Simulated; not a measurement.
# MoH2O4: a spread of methods and bases

Aim: run MoH2O4 under a spread of inputs, and see what each costs and gives.

Computed with an electronic-structure code, Gaussian basis. Level: the settings change from run to run.

**1. The relaxed structure**

The structure was relaxed beforehand with PBE0-D4 in a triple-zeta def2 set. Mo takes a core potential in def2 sets; no spin-orbit term is included.

7 atoms, charge 0, spin multiplicity 1.

Atoms are counted from 1 here; the program's logs count them from 0.

Bond lengths: O1–Mo2 1.675 Å, Mo2–O3 1.675 Å, Mo2–O4 1.869 Å, Mo2–O5 1.869 Å, O4–H6 0.961 Å, O5–H7 0.961 Å. Angles: O1–Mo2–O3 109.2°, O1–Mo2–O4 110.0°, O1–Mo2–O5 108.8°, O3–Mo2–O4 108.8°, O3–Mo2–O5 110.0°, O4–Mo2–O5 110.1°, Mo2–O4–H6 123.3°, Mo2–O5–H7 123.3°.

As a file:

```xyz
7

O    -0.41864   -1.87427   -0.11003
Mo    0.09895   -0.31019    0.19494
O     1.08602   -0.31017    1.54880
O    -1.37068    0.79775    0.52253
O     1.05023    0.30864   -1.29059
H    -2.27468    0.54974    0.31200
H     1.88999    0.77051   -1.22334
```

**2. r2SCAN50/def2-mTZVPP**

This run has a point charge of 1.00 e beside it.

in.yaml reads:

```yaml
crystal:
  periodic: [false, false, false]
  atoms:
    - {symbol: O, position_ang: [-0.418637, -1.874271, -0.110034]}
    - {symbol: Mo, position_ang: [0.098953, -0.310194, 0.194938]}
    - {symbol: O, position_ang: [1.086020, -0.310168, 1.548803]}
    - {symbol: O, position_ang: [-1.370679, 0.797750, 0.522529]}
    - {symbol: O, position_ang: [1.050229, 0.308637, -1.290588]}
    - {symbol: H, position_ang: [-2.274681, 0.549738, 0.311996]}
    - {symbol: H, position_ang: [1.889993, 0.770510, -1.223344]}
basis:
  gaussian: {orbitals: def2-mTZVPP, point_charges: [{charge: 1.00, position_ang: [5.549, 0.692, -0.407]}]}
hamiltonian: {xc: {name: r2SCAN50}}
output: {forces: true}
```

Run with:

```sh
> dft run in.yaml --threads 4 --pin off --events-out ev --progress --plain --max-ram 10444MiB
```

The log of the run, shortened:

```text
Functional definition: r2SCAN50
  name "r2SCAN50"
  cite "Bursch, Neugebauer, Ehlert & Grimme, J. Chem. Phys. 156, 134105 (2022) doi:10.1063/5.0086040"
  cite "Furness, Kaplan, Ning, Perdew & Sun, J. Phys. Chem. Lett. 11, 8208 (2020) doi:10.1021/acs.jpclett.0c02405"
  cite "Furness, Kaplan, Ning, Perdew & Sun, J. Phys. Chem. Lett. 11, 9248 (2020) doi:10.1021/acs.jpclett.0c03077"
  parent r2scan
[...]
1342 factors; integrals over basis functions are off by at most 5.8e-4 eV
[...]
mean field -10073.83788492 eV, -370.2067139781 hartree, gradient 8.3e-5 eV, S^2 0.000000; 0 other end points of the search recorded, 0 dependent functions left out
[...]
reference -10073.83790082 eV, -370.2067145625 hartree; 24, 24 occupied and 115, 115 virtual orbitals, 1342 factors
Total energy: -10073.83790082 eV, -370.2067145625 hartree
Atom 0 at    -0.418637    -1.874271    -0.110034 Å, force     0.356024     0.689434     0.132491 eV/Å
Atom 1 at     0.098953    -0.310194     0.194938 Å, force    -1.113856    -0.577853     0.427298 eV/Å
Atom 2 at     1.086020    -0.310168     1.548803 Å, force     0.135293     0.012356    -0.217508 eV/Å
Atom 3 at    -1.370679     0.797750     0.522529 Å, force    -0.032121    -0.308472    -0.161415 eV/Å
Atom 4 at     1.050229     0.308637    -1.290588 Å, force     1.034031     0.367044    -0.286531 eV/Å
Atom 5 at    -2.274681     0.549738     0.311996 Å, force     0.385184     0.095382     0.097941 eV/Å
Atom 6 at     1.889993     0.770510    -1.223344 Å, force    -0.851266    -0.226479    -0.064832 eV/Å
Dipole moment:    -0.358638     0.364200    -0.257416 e Å
```

It took 4.1 s on 4 threads of Arm Neoverse V1, shared host.

Largest force 1.326 eV/Å, dipole 2.75 D.

**3. revPBE/def2-SVPD**

This run has unrestricted orbitals, D3(BJ) dispersion.

Edit in.yaml of step 2 so:

```diff
@@ -11,4 +11,5 @@
 basis:
-  gaussian: {orbitals: def2-mTZVPP, point_charges: [{charge: 1.00, position_ang: [5.549, 0.692, -0.407]}]}
-hamiltonian: {xc: {name: r2SCAN50}}
+  gaussian: {orbitals: def2-SVPD}
+magnetization: {spin_polarized: true, initial_magnetization: 0}
+hamiltonian: {xc: {name: revPBE}, dispersion: d3bj}
 output: {forces: true}
```

The command is unchanged.

The log of the run, shortened:

```text
Functional definition: revPBE
  name "revPBE"
  cite "Zhang & Yang, Phys. Rev. Lett. 80, 890 (1998) doi:10.1103/PhysRevLett.80.890"
  cite "Perdew, Burke & Ernzerhof, Phys. Rev. Lett. 77, 3865 (1996) doi:10.1103/PhysRevLett.77.3865"
[...]
1174 factors; their error is unknown
[...]
mean field -10074.97130478 eV, -370.2483663897 hartree, gradient 3.4e-5 eV, S^2 0.000000; 0 other end points of the search recorded, 0 dependent functions left out
[...]
reference -10074.97136735 eV, -370.2483686892 hartree; 24, 24 occupied and 118, 118 virtual orbitals, 1174 factors
Total energy: -10075.32249961 eV, -370.2612725616 hartree
Atom 0 at    -0.418637    -1.874271    -0.110034 Å, force    -0.514679    -1.591933    -0.295117 eV/Å
Atom 1 at     0.098953    -0.310194     0.194938 Å, force    -0.237744     0.791579    -0.530480 eV/Å
Atom 2 at     1.086020    -0.310168     1.548803 Å, force     0.998026    -0.018078     1.374581 eV/Å
Atom 3 at    -1.370679     0.797750     0.522529 Å, force    -0.117178     0.656918     0.303326 eV/Å
Atom 4 at     1.050229     0.308637    -1.290588 Å, force    -0.073296    -0.022325    -0.729091 eV/Å
Atom 5 at    -2.274681     0.549738     0.311996 Å, force    -0.624211    -0.134308    -0.131810 eV/Å
Atom 6 at     1.889993     0.770510    -1.223344 Å, force     0.569083     0.318146     0.008590 eV/Å
Dipole moment:    -0.122599     0.408402    -0.273859 e Å
```

It took 3.4 s on 4 threads of Arm Neoverse V1, shared host.

Largest force 1.699 eV/Å, dipole 2.43 D, ⟨S²⟩ 0.000.

**4. revPBE/x2c-TZVPPall**

This run has unrestricted orbitals, high accuracy, the search for lower states set to full.

Edit in.yaml of step 3 so:

```diff
@@ -11,5 +11,7 @@
 basis:
-  gaussian: {orbitals: def2-SVPD}
+  gaussian: {orbitals: x2c-TZVPPall}
 magnetization: {spin_polarized: true, initial_magnetization: 0}
-hamiltonian: {xc: {name: revPBE}, dispersion: d3bj}
+hamiltonian: {xc: {name: revPBE}}
+accuracy: high
+scf: {lower_state_search: full}
 output: {forces: true}
```

Launched as before.

The log of the run, shortened:

```text
Functional definition: revPBE
  name "revPBE"
  cite "Zhang & Yang, Phys. Rev. Lett. 80, 890 (1998) doi:10.1103/PhysRevLett.80.890"
  cite "Perdew, Burke & Ernzerhof, Phys. Rev. Lett. 77, 3865 (1996) doi:10.1103/PhysRevLett.77.3865"
[...]
3915 factors; integrals over basis functions are off by at most 1.3e-8 eV
[...]
mean field -118393.77470134 eV, -4350.8909700914 hartree, gradient 8.6e-8 eV, S^2 0.000000; 4 other end points of the search recorded, 0 dependent functions left out
[...]
reference -118393.77470909 eV, -4350.8909703761 hartree; 38, 38 occupied and 193, 193 virtual orbitals, 3915 factors
Total energy: -118393.77470909 eV, -4350.8909703761 hartree
Relativity: scalar
Atom 0 at    -0.418637    -1.874271    -0.110034 Å, force    -0.483630    -1.490175    -0.297429 eV/Å
Atom 1 at     0.098953    -0.310194     0.194938 Å, force    -0.187036     0.622647    -0.417194 eV/Å
Atom 2 at     1.086020    -0.310168     1.548803 Å, force     0.930342     0.002238     1.295028 eV/Å
Atom 3 at    -1.370679     0.797750     0.522529 Å, force    -0.298280     0.701402     0.288679 eV/Å
Atom 4 at     1.050229     0.308637    -1.290588 Å, force     0.065418     0.074355    -0.809084 eV/Å
Atom 5 at    -2.274681     0.549738     0.311996 Å, force    -0.421550    -0.133686    -0.113362 eV/Å
Atom 6 at     1.889993     0.770510    -1.223344 Å, force     0.394736     0.223218     0.053362 eV/Å
Dipole moment:    -0.122077     0.406662    -0.272692 e Å
```

It took 49 s on 4 threads of Arm Neoverse V1, shared host; peak memory 1.6 GiB.

Largest force 1.595 eV/Å, dipole 2.42 D, ⟨S²⟩ 0.000.

**5. B97/def2-SVPD**

Set apart from the defaults: charge +1, multiplicity 2, restricted open-shell orbitals.

Edit in.yaml of step 4 so:

```diff
@@ -11,7 +11,5 @@
 basis:
-  gaussian: {orbitals: x2c-TZVPPall}
-magnetization: {spin_polarized: true, initial_magnetization: 0}
-hamiltonian: {xc: {name: revPBE}}
-accuracy: high
-scf: {lower_state_search: full}
-output: {forces: true}
+  gaussian: {orbitals: def2-SVPD}
+total_charge: 1
+magnetization: {spin_polarized: false, initial_magnetization: 1}
+hamiltonian: {xc: {name: B97}}
```

Launched as before.

The log of the run, shortened:

```text
Functional definition: B97
  name "B97"
  cite "Becke, J. Chem. Phys. 107, 8554 (1997) doi:10.1063/1.475007"
[...]
      + integral(e_c_pw_opposite_spin*poly(b97_u_opposite, cos0, cos1, cos2))
1202 factors; their error is unknown
[...]
mean field -10060.76715450 eV, -369.7263734951 hartree, gradient 6.9e-6 eV, S^2 0.750000; 7 other end points of the search recorded, 0 dependent functions left out
reference -10060.76719237 eV, -369.7263748867 hartree; 24, 23 occupied and 118, 119 virtual orbitals, 1202 factors
Total energy: -10060.76719237 eV, -369.7263748867 hartree
```

Run time: 32 s. Hardware: 4 threads of Arm Neoverse V1, shared host; peak memory 0.73 GiB.

**6. r2SCAN/def2-SVPD**

Set apart from the defaults: unrestricted orbitals, atoms shaken by 0.03 Å, a point charge of 1.00 e beside it, the search for lower states set to light.

in.yaml reads:

```yaml
crystal:
  periodic: [false, false, false]
  atoms:
    - {symbol: O, position_ang: [-0.413099, -1.889647, -0.093765]}
    - {symbol: Mo, position_ang: [0.070177, -0.313376, 0.185311]}
    - {symbol: O, position_ang: [1.060850, -0.306247, 1.551840]}
    - {symbol: O, position_ang: [-1.392951, 0.797358, 0.532419]}
    - {symbol: O, position_ang: [1.087399, 0.274883, -1.303073]}
    - {symbol: H, position_ang: [-2.273037, 0.580108, 0.326244]}
    - {symbol: H, position_ang: [1.883630, 0.766689, -1.231980]}
basis:
  gaussian: {orbitals: def2-SVPD, point_charges: [{charge: 1.00, position_ang: [4.433, 0.167, -0.830]}]}
magnetization: {spin_polarized: true, initial_magnetization: 0}
hamiltonian: {xc: {name: r2SCAN}}
scf: {lower_state_search: light}
output: {forces: true}
```

Same command.

The log of the run, shortened:

```text
Functional definition: r2SCAN
  name "r2SCAN"
  cite "Furness, Kaplan, Ning, Perdew & Sun, J. Phys. Chem. Lett. 11, 8208 (2020) doi:10.1021/acs.jpclett.0c02405"
  cite "Furness, Kaplan, Ning, Perdew & Sun, J. Phys. Chem. Lett. 11, 9248 (2020) doi:10.1021/acs.jpclett.0c03077"
  parent r2scan
[...]
1174 factors; their error is unknown
[...]
mean field -10072.43513780 eV, -370.1551639725 hartree, gradient 5.0e-6 eV, S^2 0.000000; 0 other end points of the search recorded, 0 dependent functions left out
[...]
reference -10072.43516148 eV, -370.1551648426 hartree; 24, 24 occupied and 118, 118 virtual orbitals, 1174 factors
Total energy: -10072.43516148 eV, -370.1551648426 hartree
Atom 0 at    -0.413099    -1.889647    -0.093765 Å, force    -0.145523    -0.470881    -0.181057 eV/Å
Atom 1 at     0.070177    -0.313376     0.185311 Å, force    -0.638752     0.395364     0.525512 eV/Å
Atom 2 at     1.060850    -0.306247     1.551840 Å, force     0.447258     0.058108     0.109049 eV/Å
Atom 3 at    -1.392951     0.797358     0.532419 Å, force     2.279890     0.316921     0.301556 eV/Å
Atom 4 at     1.087399     0.274883    -1.303073 Å, force    -0.500430    -0.790000    -0.430686 eV/Å
Atom 5 at    -2.273037     0.580108     0.326244 Å, force    -2.235438    -0.438376    -0.440892 eV/Å
Atom 6 at     1.883630     0.766689    -1.231980 Å, force     0.721139     1.102584     0.031276 eV/Å
Dipole moment:    -0.588092     0.362184    -0.183722 e Å
```

Run time: 7 s. Hardware: 4 threads of Arm Neoverse V1, shared host.

Largest force 2.321 eV/Å, dipole 3.43 D, ⟨S²⟩ 0.000.

**7. BHLYP/def2-mTZVP**

Set apart from the defaults: atoms shaken by 0.08 Å, D3(BJ) with three-body dispersion, the search for lower states set to light.

in.yaml reads:

```yaml
crystal:
  periodic: [false, false, false]
  atoms:
    - {symbol: O, position_ang: [-0.388106, -2.032968, -0.111421]}
    - {symbol: Mo, position_ang: [0.022085, -0.400075, 0.098075]}
    - {symbol: O, position_ang: [1.016105, -0.140395, 1.579011]}
    - {symbol: O, position_ang: [-1.486314, 0.802215, 0.400664]}
    - {symbol: O, position_ang: [1.055684, 0.341668, -1.295467]}
    - {symbol: H, position_ang: [-2.181868, 0.536724, 0.241084]}
    - {symbol: H, position_ang: [1.925847, 0.782121, -1.275382]}
basis:
  gaussian: {orbitals: def2-mTZVP}
hamiltonian: {xc: {name: BHLYP}, dispersion: d3bjatm}
scf: {lower_state_search: light}
output: {forces: true}
```

Launched as before.

The log of the run, shortened:

```text
Functional definition: BHLYP
  name "BHLYP"
  cite "Becke, J. Chem. Phys. 98, 1372 (1993) doi:10.1063/1.464304"
  cite "Becke, Phys. Rev. A 38, 3098 (1988) doi:10.1103/PhysRevA.38.3098"
  cite "Lee, Yang & Parr, Phys. Rev. B 37, 785 (1988) doi:10.1103/PhysRevB.37.785"
[...]
1184 factors; their error is unknown
[...]
mean field -10072.79208563 eV, -370.1682815632 hartree, gradient 3.1e-5 eV, S^2 0.000000; 0 other end points of the search recorded, 0 dependent functions left out
[...]
reference -10072.79228042 eV, -370.1682887215 hartree; 24, 24 occupied and 111, 111 virtual orbitals, 1184 factors
Total energy: -10073.02323671 eV, -370.1767762087 hartree
Atom 0 at    -0.388106    -2.032968    -0.111421 Å, force     0.382442     1.631015     0.111764 eV/Å
Atom 1 at     0.022085    -0.400075     0.098075 Å, force     2.554201     2.005452     4.727587 eV/Å
Atom 2 at     1.016105    -0.140395     1.579011 Å, force    -3.087493    -1.362236    -4.548902 eV/Å
Atom 3 at    -1.486314     0.802215     0.400664 Å, force    21.320059     5.978669     3.988067 eV/Å
Atom 4 at     1.055684     0.341668    -1.295467 Å, force     0.141490    -0.320442    -0.018888 eV/Å
Atom 5 at    -2.181868     0.536724     0.241084 Å, force   -20.366165    -7.446968    -4.551985 eV/Å
Atom 6 at     1.925847     0.782121    -1.275382 Å, force    -0.944534    -0.485489     0.292356 eV/Å
Dipole moment:    -0.070383     0.226227    -0.456630 e Å
```

Run time: 2.4 s. Hardware: 4 threads of Arm Neoverse V1, shared host.

Largest force 22.499 eV/Å, dipole 2.47 D.

**8. B97/def2-mTZVPP**

Options: multiplicity 3, relativity set to scalar.

in.yaml reads:

```yaml
crystal:
  periodic: [false, false, false]
  atoms:
    - {symbol: O, position_ang: [-0.418637, -1.874271, -0.110034]}
    - {symbol: Mo, position_ang: [0.098953, -0.310194, 0.194938]}
    - {symbol: O, position_ang: [1.086020, -0.310168, 1.548803]}
    - {symbol: O, position_ang: [-1.370679, 0.797750, 0.522529]}
    - {symbol: O, position_ang: [1.050229, 0.308637, -1.290588]}
    - {symbol: H, position_ang: [-2.274681, 0.549738, 0.311996]}
    - {symbol: H, position_ang: [1.889993, 0.770510, -1.223344]}
basis:
  gaussian: {orbitals: def2-mTZVPP}
magnetization: {spin_polarized: true, initial_magnetization: 2}
hamiltonian: {xc: {name: B97}, pseudopotentials: {relativity: scalar}}
```

The command is unchanged.

The log of the run, shortened:

```text
Functional definition: B97
  name "B97"
  cite "Becke, J. Chem. Phys. 107, 8554 (1997) doi:10.1063/1.475007"
[...]
      + integral(e_c_pw_opposite_spin*poly(b97_u_opposite, cos0, cos1, cos2))
1078 factors; their error is unknown
[...]
mean field -10082.25794793 eV, -370.5161455864 hartree, gradient 8.6e-6 eV, S^2 2.029869; 6 other end points of the search recorded, 0 dependent functions left out
reference -10082.25799774 eV, -370.5161474171 hartree; 25, 23 occupied and 114, 116 virtual orbitals, 1078 factors
Total energy: -10082.25799774 eV, -370.5161474171 hartree
Relativity: scalar
```

It took 29 s on 4 threads of Arm Neoverse V1, shared host; peak memory 0.71 GiB.

⟨S²⟩ 2.030.

**9. B97M-V/def2-TZVP**

Set apart from the defaults: atoms shaken by 0.15 Å, the search for lower states set to full.

in.yaml reads:

```yaml
crystal:
  periodic: [false, false, false]
  atoms:
    - {symbol: O, position_ang: [-0.163586, -1.826224, 0.085415]}
    - {symbol: Mo, position_ang: [0.040453, -0.212932, 0.446020]}
    - {symbol: O, position_ang: [1.076739, -0.378314, 1.887154]}
    - {symbol: O, position_ang: [-1.295308, 0.851581, 0.671838]}
    - {symbol: O, position_ang: [1.022272, 0.325555, -1.409912]}
    - {symbol: H, position_ang: [-2.348164, 0.681561, 0.288078]}
    - {symbol: H, position_ang: [1.968590, 0.512336, -1.274654]}
basis:
  gaussian: {orbitals: def2-TZVP}
hamiltonian: {xc: {name: B97M-V}}
scf: {lower_state_search: full}
```

The command is unchanged.

The log of the run, shortened:

```text
Functional definition: B97M-V
  name "B97M-V"
  cite "Mardirossian & Head-Gordon, J. Chem. Phys. 142, 074111 (2015) doi:10.1063/1.4907719"
  cite "Becke, J. Chem. Phys. 107, 8554 (1997) doi:10.1063/1.475007"
  cite "Vydrov & Van Voorhis, J. Chem. Phys. 133, 244103 (2010) doi:10.1063/1.3521275"
  # Of w^i u^j: cxij and so on, Table III.
[...]
  gx(w, u) = cx00 + cx01*u + cx02*u^2 + (cx10 + cx11*u)*w
  gss(w, u) = css00 + css02*u^2 + css10*w + (css32*w^3 + css42*w^4)*u^2
  gos(w, u) = cos00 + cos01*u + cos03*u^3 + cos10*w + cos32*w^3*u^2
[...]
      + integral(e_c_pw_mod_opposite_spin*gos(b97_w_opposite, b97_u_opposite)) + vv10(b, c)
1000 factors; their error is unknown
[...]
mean field -10080.69478067 eV, -370.4587002493 hartree, gradient 1.7e-5 eV, S^2 0.000000; 5 other end points of the search recorded, 0 dependent functions left out
reference -10080.69488039 eV, -370.4587039138 hartree; 24, 24 occupied and 152, 152 virtual orbitals, 1000 factors
Total energy: -10080.69488039 eV, -370.4587039138 hartree
```

Wall time 20 s (4 threads of Arm Neoverse V1, shared host); peak memory 0.44 GiB.

**10. The runs in one table**

```
               level  charge  multiplicity               geometry  functions  energy (eV)   time
r2SCAN50/def2-mTZVPP       0             1  relaxed, point charge        139   -10073.838  4.1 s
    revPBE/def2-SVPD       0             1                relaxed        142   -10075.322  3.4 s
 revPBE/x2c-TZVPPall       0             1                relaxed        231  -118393.775   49 s
       B97/def2-SVPD       1             2                relaxed        142   -10060.767   32 s
    r2SCAN/def2-SVPD       0             1   shaken, point charge        142   -10072.435    7 s
    BHLYP/def2-mTZVP       0             1                 shaken        135   -10073.023  2.4 s
     B97/def2-mTZVPP       0             3                relaxed        139   -10082.258   29 s
    B97M-V/def2-TZVP       0             1                 shaken        176   -10080.695   20 s
```

**11. Results**

| quantity | value |
| --- | --- |
| runs | 8 |
| quickest | BHLYP/def2-mTZVP, 2.4 s |
| slowest | revPBE/x2c-TZVPPall, 49 s |
| spread of total energies, same state and geometry | 108318.5 eV |
| dipole, same state and geometry | 2.42 to 2.43 D |

What this shows: Run time spans a factor of 21, from BHLYP/def2-mTZVP to revPBE/x2c-TZVPPall. The jobs differ in tasks and options as well as level. The totals spread over 108318 eV; they can't be compared across methods or bases. Some of these runs are scalar-relativistic and others not, which shifts the totals of all-electron atoms past neon by several eV an atom and more; core potentials, where a basis has them, take the core out of the total altogether. At the PBE0-D4/def2-TZVP geometry and in the same state, the sound runs without point charges leave forces up to 1.70 eV/Å (revPBE/def2-SVPD), against 22.5 eV/Å where the atoms were moved.
